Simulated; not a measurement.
Debugging an equation of state with a fit of HfC, space group Fm-3m (the DFT code, driven from Python).

`eos.py`
```python
import dft as az
import numpy as np
from pymatgen.analysis.eos import EOS

vectors0 = np.array([
    [0.0, 2.325, 2.325],
    [2.325, 0.0, 2.325],
    [2.325, 2.325, 0.0],
])
sites = [
    ("Hf", [0.5, 0.5, 0.5]),
    ("C", [0.0, 0.0, 0.0]),
]


def make_crystal(cell):
    crystal = az.Crystal(lattice=az.Lattice.of(cell))
    for symbol, position in sites:
        crystal = crystal.atom(symbol, position)
    return crystal

volumes, energies = [], []
for scale in np.linspace(0.92, 1.08, 7):
    cell = vectors0 * scale ** (1 / 3)
    setup = (
        make_crystal(cell).calculation()
        .pseudopotentials("paw")
        .functional(az.Functional.PBE, dispersion="d4")
        .basis(16 * az.Ha)
        .occupations("fermi_dirac", width=0.05)
        .kpoints(11, 11, 11)
    )
    rep = setup.report
    volumes.append(abs(np.linalg.det(cell)) / len(sites))
    energies.append(rep["free_energy_ev"] / len(sites))
    print(f"V = {volumes[-1]:8.4f} A^3/atom  F = {energies[-1]:.5f} eV/atom")

for form in ["murnaghan", "vinet"]:
    fit = EOS(eos_name=form).fit(volumes, energies)
    print(f"{form:18s} V0 {fit.v0:8.4f} A^3/atom  B0 {fit.b0_GPa:7.1f} GPa  B1 {fit.b1:5.2f}")
```

Running `python eos.py` prints:
```text
Traceback (most recent call last):
  File "eos.py", line 33, in <module>
    rep = setup.report
          ^^^^^^^^^^^^
AttributeError: 'Calculation' object has no attribute 'report'
```

What is wrong, and how is it mended?

The fault: the calculation is never run. The correction:

```diff
--- before
+++ after
@@ -32,3 +32,3 @@
     )
-    rep = setup.report
+    rep = setup.run(threads=1).report
     volumes.append(abs(np.linalg.det(cell)) / len(sites))
```

After the fix:

```console
$ python eos.py
V =  11.5626 A^3/atom  F = -7987.27682 eV/atom
V =  11.8978 A^3/atom  F = -7987.30763 eV/atom
V =  12.2329 A^3/atom  F = -7987.32191 eV/atom
V =  12.5681 A^3/atom  F = -7987.32170 eV/atom
V =  12.9032 A^3/atom  F = -7987.30878 eV/atom
V =  13.2384 A^3/atom  F = -7987.28474 eV/atom
V =  13.5735 A^3/atom  F = -7987.25098 eV/atom
murnaghan          V0  12.3930 A^3/atom  B0   239.5 GPa  B1  3.94
vinet              V0  12.3933 A^3/atom  B0   240.1 GPa  B1  3.89
```

Reading the output:
- Absolute energies stand on the zero of these potentials, so only differences at equal settings mean something.
- Dispersion corrections can be off by several per cent in the lattices of metals, and by several GPa in the pressure at a fixed cell.
- Spin-orbit coupling, which matters for elements this heavy, is left out.
- The structure is a deposited one; some such entries were measured under pressure or heat, so a shift against it needn't be the functional's error alone.
- Timing: 12 s on 1 thread of Arm Neoverse V1, with other jobs on the host, peak memory 0.45 GiB.
